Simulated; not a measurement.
# AlGeH2 (doublet): correlated methods under varied settings at a displaced geometry (v2)

Aim: run AlGeH2 (doublet) at one geometry under a spread of methods and options, and see what each costs and gives.

Computed with an electronic-structure code, Gaussian basis. Level: the settings change from run to run.

28 further runs of the same task are left out: 2 for a known fault of the program, 15 that didn't finish, 11 set aside as unsound or not needed. Runs told in other sessions of the task aren't counted.

## 1. The system

The geometry is a PBE0/def2-TZVP stationary point (not a proven minimum) with its atoms shifted at random (size 0.100 Å). No spin-orbit coupling is included. The filled d shell of Ge may be among the frozen orbitals whatever the setting's name suggests.

4 atoms, charge 0, spin multiplicity 2.

Atoms are counted from 1 here; the program's logs count them from 0.

Bond lengths: Ge1–Al2 2.345 Å, Ge1–H3 1.709 Å, Al2–H3 1.885 Å, Al2–H4 1.573 Å. Angles: Al2–Ge1–H3 52.6°, Ge1–Al2–H3 46.1°, Ge1–Al2–H4 162.1°, H3–Al2–H4 118.5°, Ge1–H3–Al2 81.3°.

## 2. HF (ROHF)/cc-pVDZ

in.yaml

```yaml
crystal:
  periodic: [false, false, false]
  atoms:
    - {symbol: Ge, position_ang: [0.044695, 0.002120, 0.669703]}
    - {symbol: Al, position_ang: [-0.120179, -0.066320, -1.668682]}
    - {symbol: H, position_ang: [-0.043559, 1.329345, -0.403455]}
    - {symbol: H, position_ang: [0.039550, 0.293191, -3.191605]}
basis:
  gaussian: {orbitals: cc-pVDZ}
magnetization: {spin_polarized: false, initial_magnetization: 1}
hamiltonian: {xc: hf}
output: {orbitals: {seedname: orbitals}}
```

Run with:

```console
dft run in.yaml --threads 1 --pin off --events-out ev --progress --plain --max-ram 2393MiB
```

Standard output:

```text
Functional definition: HF
  name "HF"
  cite "Fock, Z. Phys. 61, 126 (1930) doi:10.1007/BF01340294"
  parent pbe
  exchange = exact_x
  correlation = 0
596 factors; integrals over basis functions are off by at most 1.2e-3 eV
mean field evaluation 1: about -63085.1441 eV, gradient 7.9e0 eV
mean field evaluation 2: about -63085.1478 eV, gradient 7.9e0 eV
mean field evaluation 4: about -63085.6578 eV, gradient 7.3e-1 eV
mean field evaluation 8: about -63085.6644 eV, gradient 2.1e-3 eV
mean field -63085.66436740 eV, -2318.3554045028 hartree, gradient 1.9e-5 eV, S^2 0.750000; 0 other end points of the search recorded, 0 dependent functions left out
reference -63085.66436740 eV, -2318.3554045028 hartree; 24, 23 occupied and 31, 32 virtual orbitals, 596 factors
Total energy: -63085.66436740 eV, -2318.3554045028 hartree
```

Wall time 0.87 s (1 thread of Arm Neoverse V1, shared host).

## 3. CCSD(T) on ROHF/cc-pVDZ

in.yaml: that of step 2 with these lines changed.

```diff
@@ -10,3 +10,3 @@
 magnetization: {spin_polarized: false, initial_magnetization: 1}
-hamiltonian: {xc: hf}
-output: {orbitals: {seedname: orbitals}}
+correlation: {method: ccsd_t, electrons: outside_noble_gas}
+scf: {lower_state_search: off}
```

Launched as before.

Standard output (excerpt; [...] marks lines left out):

```text
Functional definition: HF
  name "HF"
  cite "Fock, Z. Phys. 61, 126 (1930) doi:10.1007/BF01340294"
  parent pbe
[...]
596 factors; integrals over basis functions are off by at most 1.2e-3 eV
[...]
mean field -63085.66436740 eV, -2318.3554045028 hartree, gradient 2.6e-6 eV, S^2 0.750000; 0 other end points of the search recorded, 0 dependent functions left out
19 core orbitals not correlated: weight in the atoms' cores, before any rotation towards them, 1.000 or more for the frozen orbitals, at most 0.000 for the correlated occupied ones
reference -63085.66436740 eV, -2318.3554045028 hartree; 5, 4 occupied and 31, 32 virtual orbitals, 596 factors
second order -3.74921355 eV of doubles, -0.03967197 eV of singles
cycle   1  -4.40053856 eV  change   -6.1e-1 eV  update   7.6e-2
[...]
cycle  14  -4.66061229 eV  change    2.0e-6 eV  update   3.9e-6
perturbative correction -0.18228053 eV, -0.0066986860 hartree
Total energy: -63090.50726022 eV, -2318.5333775314 hartree
Checks for a lower state left out: stability, starts, cluster_reference, orbital_swaps, neighbouring_geometries, increment
```

Wall time 1.3 s (1 thread of Arm Neoverse V1, shared host).

From the report: correlation -4.8429 eV; T1 0.024; largest double amplitude 0.06.

## 4. BCCD(T)/cc-pVDZ

in.yaml: that of step 3 with these lines changed.

```diff
@@ -9,4 +9,6 @@
   gaussian: {orbitals: cc-pVDZ}
-magnetization: {spin_polarized: false, initial_magnetization: 1}
-correlation: {method: ccsd_t, electrons: outside_noble_gas}
-scf: {lower_state_search: off}
+magnetization: {spin_polarized: true, initial_magnetization: 1}
+hamiltonian: {xc: {name: PBE0}}
+correlation: {method: bccd_t, electrons: valence, diis_vectors: 4}
+accuracy: high
+scf: {lower_state_search: light}
```

Launched as before.

Standard output (excerpt; [...] marks lines left out):

```text
Functional definition: PBE0
  name "PBE0"
  cite "Adamo & Barone, J. Chem. Phys. 110, 6158 (1999) doi:10.1063/1.478522"
  cite "Perdew, Burke & Ernzerhof, Phys. Rev. Lett. 77, 3865 (1996) doi:10.1103/PhysRevLett.77.3865"
  parent pbe
[...]
1142 factors; integrals over basis functions are off by at most 4.5e-9 eV
[...]
mean field -63134.88920971 eV, -2320.1643840917 hartree, gradient 9.8e-8 eV, S^2 0.753926; 2 other end points of the search recorded, 0 dependent functions left out
14 core orbitals not correlated: weight in the atoms' cores, before any rotation towards them, 1.000 or more for the frozen orbitals, at most 0.000 for the correlated occupied ones
reference -63085.33422287 eV, -2318.3432719152 hartree; 10, 9 occupied and 31, 32 virtual orbitals, 1142 factors
second order -4.54377549 eV of doubles, -0.27265303 eV of singles
cycle   1  -5.17974951 eV  change   -3.7e-1 eV  update   7.1e-2
[...]
cycle  33  -5.41788104 eV  change   1.7e-10 eV  update   1.3e-9
perturbative correction -0.22357542 eV, -0.0082162450 hartree
Total energy: -63090.97567932 eV, -2318.5505916158 hartree
```

It took 20 s on 1 thread of Arm Neoverse V1, shared host; peak memory 0.3 GiB.

From the report: ⟨S²⟩ of the determinant 0.754 (pure doublet: 0.75); correlation -5.6415 eV; largest double amplitude 0.07.

## 5. CISD/def2-SVP

in.yaml

```yaml
crystal:
  periodic: [false, false, false]
  atoms:
    - {symbol: Ge, position_ang: [0.044695, 0.002120, 0.669703]}
    - {symbol: Al, position_ang: [-0.120179, -0.066320, -1.668682]}
    - {symbol: H, position_ang: [-0.043559, 1.329345, -0.403455]}
    - {symbol: H, position_ang: [0.039550, 0.293191, -3.191605]}
basis:
  gaussian: {orbitals: def2-SVP}
magnetization: {spin_polarized: false, initial_magnetization: 1}
correlation: {active_space: {ras: {orbitals: [4, 1, 36], electrons: 9, max_holes: 2, max_particles: 2}, fixed_orbitals: true}}
```

The command is unchanged.

Standard output:

```text
Functional definition: HF
  name "HF"
  cite "Fock, Z. Phys. 61, 126 (1930) doi:10.1007/BF01340294"
  parent pbe
  exchange = exact_x
  correlation = 0
578 factors; integrals over basis functions are off by at most 1.2e-3 eV
mean field evaluation 1: about -63076.6688 eV, gradient 8.0e0 eV
mean field evaluation 2: about -63076.6718 eV, gradient 8.0e0 eV
mean field evaluation 4: about -63077.1784 eV, gradient 9.0e-1 eV
mean field evaluation 8: about -63077.1865 eV, gradient 6.3e-4 eV
mean field -63077.18654208 eV, -2318.0438501690 hartree, gradient 1.9e-6 eV, S^2 0.750000; 0 other end points of the search recorded, 0 dependent functions left out
reference -63077.18654208 eV, -2318.0438501690 hartree; 24, 23 occupied and 36, 37 virtual orbitals, 578 factors
state -63081.48292431 eV, -2318.2017393035 hartree
Total energy: -63081.48292431 eV, -2318.2017393035 hartree
```

Run time: 2 s. Hardware: 1 thread of Arm Neoverse V1, shared host.

From the report: 55,121 determinants.

## 6. MP2 on UHF/cc-pVDZ

in.yaml

```yaml
crystal:
  periodic: [false, false, false]
  atoms:
    - {symbol: Ge, position_ang: [0.044695, 0.002120, 0.669703]}
    - {symbol: Al, position_ang: [-0.120179, -0.066320, -1.668682]}
    - {symbol: H, position_ang: [-0.043559, 1.329345, -0.403455]}
    - {symbol: H, position_ang: [0.039550, 0.293191, -3.191605]}
basis:
  gaussian: {orbitals: cc-pVDZ, point_charges: [{charge: 1.00, position_ang: [2.607, 0.998, 0.983]}]}
magnetization: {spin_polarized: true, initial_magnetization: 1}
correlation: {method: mp2, electrons: valence}
scf: {lower_state_search: full}
output: {forces: true}
```

Launched as before.

Standard output (excerpt; [...] marks lines left out):

```text
Functional definition: HF
  name "HF"
  cite "Fock, Z. Phys. 61, 126 (1930) doi:10.1007/BF01340294"
  parent pbe
[...]
596 factors; integrals over basis functions are off by at most 1.2e-3 eV
[...]
mean field -63086.94121408 eV, -2318.4023277527 hartree, gradient 2.0e-6 eV, S^2 0.774247; 8 other end points of the search recorded, 0 dependent functions left out
14 core orbitals not correlated: weight in the atoms' cores, before any rotation towards them, 1.000 or more for the frozen orbitals, at most 0.000 for the correlated occupied ones
reference -63086.94121408 eV, -2318.4023277527 hartree; 10, 9 occupied and 31, 32 virtual orbitals, 596 factors
second order -4.05931746 eV of doubles, -0.00000000 eV of singles
[...]
Total energy: -63091.00053154 eV, -2318.5515049181 hartree
Atom 0 at     0.044695     0.002120     0.669703 Å, force     1.474130     0.419990     0.303717 eV/Å
Atom 1 at    -0.120179    -0.066320    -1.668682 Å, force    -0.223620    -0.173336    -0.359499 eV/Å
Atom 2 at    -0.043559     1.329345    -0.403455 Å, force     0.038478     0.246062     0.003028 eV/Å
Atom 3 at     0.039550     0.293191    -3.191605 Å, force    -0.041845    -0.026414    -0.022705 eV/Å
Dipole moment:    -0.710691    -0.314413    -0.982361 e Å
```

It took 4 s on 1 thread of Arm Neoverse V1, shared host.

From the report: ⟨S²⟩ of the determinant 0.774 (pure doublet: 0.75).

## 7. CISD/cc-pVDZ

in.yaml

```yaml
crystal:
  periodic: [false, false, false]
  atoms:
    - {symbol: Ge, position_ang: [0.044695, 0.002120, 0.669703]}
    - {symbol: Al, position_ang: [-0.120179, -0.066320, -1.668682]}
    - {symbol: H, position_ang: [-0.043559, 1.329345, -0.403455]}
    - {symbol: H, position_ang: [0.039550, 0.293191, -3.191605]}
basis:
  gaussian: {orbitals: cc-pVDZ}
magnetization: {spin_polarized: false, initial_magnetization: 1}
correlation: {active_space: {ras: {orbitals: [4, 1, 31], electrons: 9, max_holes: 2, max_particles: 2}, fixed_orbitals: true}}
accuracy: high
```

The command is unchanged.

Standard output:

```text
Functional definition: HF
  name "HF"
  cite "Fock, Z. Phys. 61, 126 (1930) doi:10.1007/BF01340294"
  parent pbe
  exchange = exact_x
  correlation = 0
1142 factors; integrals over basis functions are off by at most 4.5e-9 eV
mean field evaluation 1: about -63085.1408 eV, gradient 7.9e0 eV
mean field evaluation 2: about -63085.1473 eV, gradient 7.9e0 eV
mean field evaluation 4: about -63085.6577 eV, gradient 7.3e-1 eV
mean field evaluation 8: about -63085.6644 eV, gradient 2.1e-3 eV
mean field -63085.66443758 eV, -2318.3554070817 hartree, gradient 3.5e-8 eV, S^2 0.750000; 0 other end points of the search recorded, 0 dependent functions left out
reference -63085.66443758 eV, -2318.3554070817 hartree; 24, 23 occupied and 31, 32 virtual orbitals, 1142 factors
state -63089.97584455 eV, -2318.5138483658 hartree
Total energy: -63089.97584455 eV, -2318.5138483658 hartree
```

Wall time 2.9 s (1 thread of Arm Neoverse V1, shared host).

From the report: 40,956 determinants.

## 8. BCCD on ROHF/6-31G

in.yaml: that of step 7 with these lines changed.

```diff
@@ -8,5 +8,5 @@
 basis:
-  gaussian: {orbitals: cc-pVDZ}
+  gaussian: {orbitals: 6-31G}
 magnetization: {spin_polarized: false, initial_magnetization: 1}
-correlation: {active_space: {ras: {orbitals: [4, 1, 31], electrons: 9, max_holes: 2, max_particles: 2}, fixed_orbitals: true}}
-accuracy: high
+correlation: {method: bccd, electrons: outside_noble_gas}
+output: {forces: true}
```

The command is unchanged.

Standard output (excerpt; [...] marks lines left out):

```text
Functional definition: HF
  name "HF"
  cite "Fock, Z. Phys. 61, 126 (1930) doi:10.1007/BF01340294"
  parent pbe
[...]
452 factors; integrals over basis functions are off by at most 2.5e-4 eV
[...]
mean field -63076.16641972 eV, -2318.0063613636 hartree, gradient 9.0e-6 eV, S^2 0.750000; 1 other end points of the search recorded, 0 dependent functions left out
[...]
determinant -63076.16641972 eV, -2318.0063613636 hartree, with singles and doubles -63079.00970704 eV, -2318.1108502453 hartree
determinant -63074.35891222 eV, -2317.9399366882 hartree, with singles and doubles -63077.56671578 eV, -2318.0578212947 hartree
19 core orbitals not correlated: weight in the atoms' cores, before any rotation towards them, 0.999 or more for the frozen orbitals, at most 0.001 for the correlated occupied ones
reference -63076.16641972 eV, -2318.0063613636 hartree; 5, 4 occupied and 22, 23 virtual orbitals, 452 factors
second order -2.16040154 eV of doubles, -0.01640190 eV of singles
cycle   1  -2.84518445 eV  change   -1.1e-1 eV  update   2.1e-2
[...]
cycle  15  -2.85174072 eV  change   -1.4e-7 eV  update   6.2e-7
[...]
Total energy: -63079.01816044 eV, -2318.1111609022 hartree
Atom 0 at     0.044695     0.002120     0.669703 Å, force     0.073643    -0.404436     1.501823 eV/Å
Atom 1 at    -0.120179    -0.066320    -1.668682 Å, force    -0.123606    -0.597533    -0.607400 eV/Å
Atom 2 at    -0.043559     1.329345    -0.403455 Å, force     0.007828     0.749016    -0.158770 eV/Å
Atom 3 at     0.039550     0.293191    -3.191605 Å, force     0.042135     0.252953    -0.735653 eV/Å
Dipole moment:    -0.029193    -0.070592    -0.267734 e Å
```

Run time: 3.5 s. Hardware: 1 thread of Arm Neoverse V1, shared host.

From the report: correlation -2.8517 eV; largest double amplitude 0.07.

## 9. CISD/cc-pVDZ

in.yaml: that of step 8 with these lines changed.

```diff
@@ -8,5 +8,5 @@
 basis:
-  gaussian: {orbitals: 6-31G}
+  gaussian: {orbitals: cc-pVDZ}
 magnetization: {spin_polarized: false, initial_magnetization: 1}
-correlation: {method: bccd, electrons: outside_noble_gas}
-output: {forces: true}
+correlation: {active_space: {ras: {orbitals: [4, 1, 31], electrons: 9, max_holes: 2, max_particles: 2}, fixed_orbitals: true}}
+scf: {lower_state_search: light}
```

Same command.

Standard output:

```text
Functional definition: HF
  name "HF"
  cite "Fock, Z. Phys. 61, 126 (1930) doi:10.1007/BF01340294"
  parent pbe
  exchange = exact_x
  correlation = 0
596 factors; integrals over basis functions are off by at most 1.2e-3 eV
mean field evaluation 1: about -63085.1441 eV, gradient 7.9e0 eV
mean field evaluation 2: about -63085.1478 eV, gradient 7.9e0 eV
mean field evaluation 4: about -63085.6578 eV, gradient 7.3e-1 eV
mean field evaluation 8: about -63085.6644 eV, gradient 2.1e-3 eV
mean field -63085.66436740 eV, -2318.3554045028 hartree, gradient 2.6e-6 eV, S^2 0.750000; 0 other end points of the search recorded, 0 dependent functions left out
reference -63085.66436740 eV, -2318.3554045028 hartree; 24, 23 occupied and 31, 32 virtual orbitals, 596 factors
state -63089.97576970 eV, -2318.5138456149 hartree
Total energy: -63089.97576970 eV, -2318.5138456149 hartree
```

It took 1.8 s on 1 thread of Arm Neoverse V1, shared host.

From the report: 40,956 determinants.

## 10. CCSD(T) on ROHF/cc-pVDZ

in.yaml: that of step 9 with these lines changed.

```diff
@@ -10,3 +10,4 @@
 magnetization: {spin_polarized: false, initial_magnetization: 1}
-correlation: {active_space: {ras: {orbitals: [4, 1, 31], electrons: 9, max_holes: 2, max_particles: 2}, fixed_orbitals: true}}
-scf: {lower_state_search: light}
+correlation: {method: ccsd_t, electrons: outside_noble_gas}
+scf: {omitted_lower_state_checks: [cluster_reference]}
+output: {forces: true}
```

Same command.

Standard output (excerpt; [...] marks lines left out):

```text
Functional definition: HF
  name "HF"
  cite "Fock, Z. Phys. 61, 126 (1930) doi:10.1007/BF01340294"
  parent pbe
[...]
596 factors; integrals over basis functions are off by at most 1.2e-3 eV
[...]
mean field -63085.66436740 eV, -2318.3554045028 hartree, gradient 2.6e-6 eV, S^2 0.750000; 0 other end points of the search recorded, 0 dependent functions left out
19 core orbitals not correlated: weight in the atoms' cores, before any rotation towards them, 1.000 or more for the frozen orbitals, at most 0.000 for the correlated occupied ones
reference -63085.66436740 eV, -2318.3554045028 hartree; 5, 4 occupied and 31, 32 virtual orbitals, 596 factors
second order -3.74921355 eV of doubles, -0.03967197 eV of singles
cycle   1  -4.40053856 eV  change   -6.1e-1 eV  update   7.6e-2
[...]
cycle  16  -4.66061434 eV  change   -9.8e-7 eV  update   8.2e-7
perturbative correction -0.18228054 eV, -0.0066986862 hartree
[...]
Total energy: -63090.50726228 eV, -2318.5333776070 hartree
Atom 0 at     0.044695     0.002120     0.669703 Å, force     0.007040    -0.166866     0.808786 eV/Å
Atom 1 at    -0.120179    -0.066320    -1.668682 Å, force    -0.012447    -0.325012    -0.331032 eV/Å
Atom 2 at    -0.043559     1.329345    -0.403455 Å, force     0.021751     0.313953    -0.142391 eV/Å
Atom 3 at     0.039550     0.293191    -3.191605 Å, force    -0.016343     0.177926    -0.335363 eV/Å
Dipole moment:    -0.039615    -0.047189    -0.247452 e Å
Checks for a lower state left out: cluster_reference
```

Wall time 3.7 s (1 thread of Arm Neoverse V1, shared host).

From the report: correlation -4.8429 eV; T1 0.024; largest double amplitude 0.06.

## 11. All runs side by side

Where basis and cores are those of an earlier UCCSDT(Q)/cc-pVDZ run (-63090.5586 eV), and the records show the same count of frozen orbitals and kind of state, the miss against it is given; a blank cell means that this couldn't be shown.

| level | correlated | functions | energy (eV) | from UCCSDT(Q) (meV) | time |
| --- | --- | --- | --- | --- | --- |
| HF (ROHF)/cc-pVDZ |  | 55 | -63085.6644 | 4894.3 | 0.87 s |
| CCSD(T) on ROHF/cc-pVDZ | outside noble gas | 55 | -63090.5073 | 51.4 | 1.3 s |
| BCCD(T)/cc-pVDZ (on PBE0 orbitals) | valence | 55 | -63090.9757 |  | 20 s |
| CISD/def2-SVP | outside noble gas | 60 | -63081.4829 |  | 2 s |
| MP2 on UHF/cc-pVDZ (beside a point charge) | valence | 55 | -63091.0005 |  | 4 s |
| CISD/cc-pVDZ | outside noble gas | 55 | -63089.9758 | 582.8 | 2.9 s |
| BCCD on ROHF/6-31G | outside noble gas | 46 | -63079.0182 |  | 3.5 s |
| CISD/cc-pVDZ | outside noble gas | 55 | -63089.9758 | 582.9 | 1.8 s |
| CCSD(T) on ROHF/cc-pVDZ | outside noble gas | 55 | -63090.5073 | 51.4 | 3.7 s |

## 12. Results

```
quantity                                     value
    runs                                         9
quickest                 HF (ROHF)/cc-pVDZ, 0.87 s
 slowest  BCCD(T)/cc-pVDZ (on PBE0 orbitals), 20 s
```

What this shows: Total energies in different bases, with other cores or another treatment of relativity can't be set against each other. «valence» and «outside noble gas» are the program's key words; the logs give how many orbitals each freezes, and for Ga to Kr the 3d shell needn't follow the word's plain sense. BCCD(T)/cc-pVDZ (on PBE0 orbitals) took 23 times as long as HF (ROHF)/cc-pVDZ; the jobs differ in more than the method. Among the correlated runs with a miss given, it spans +51 to +583 meV. Hartree-Fock, CASSCF and CASCI lack dynamic correlation by design.
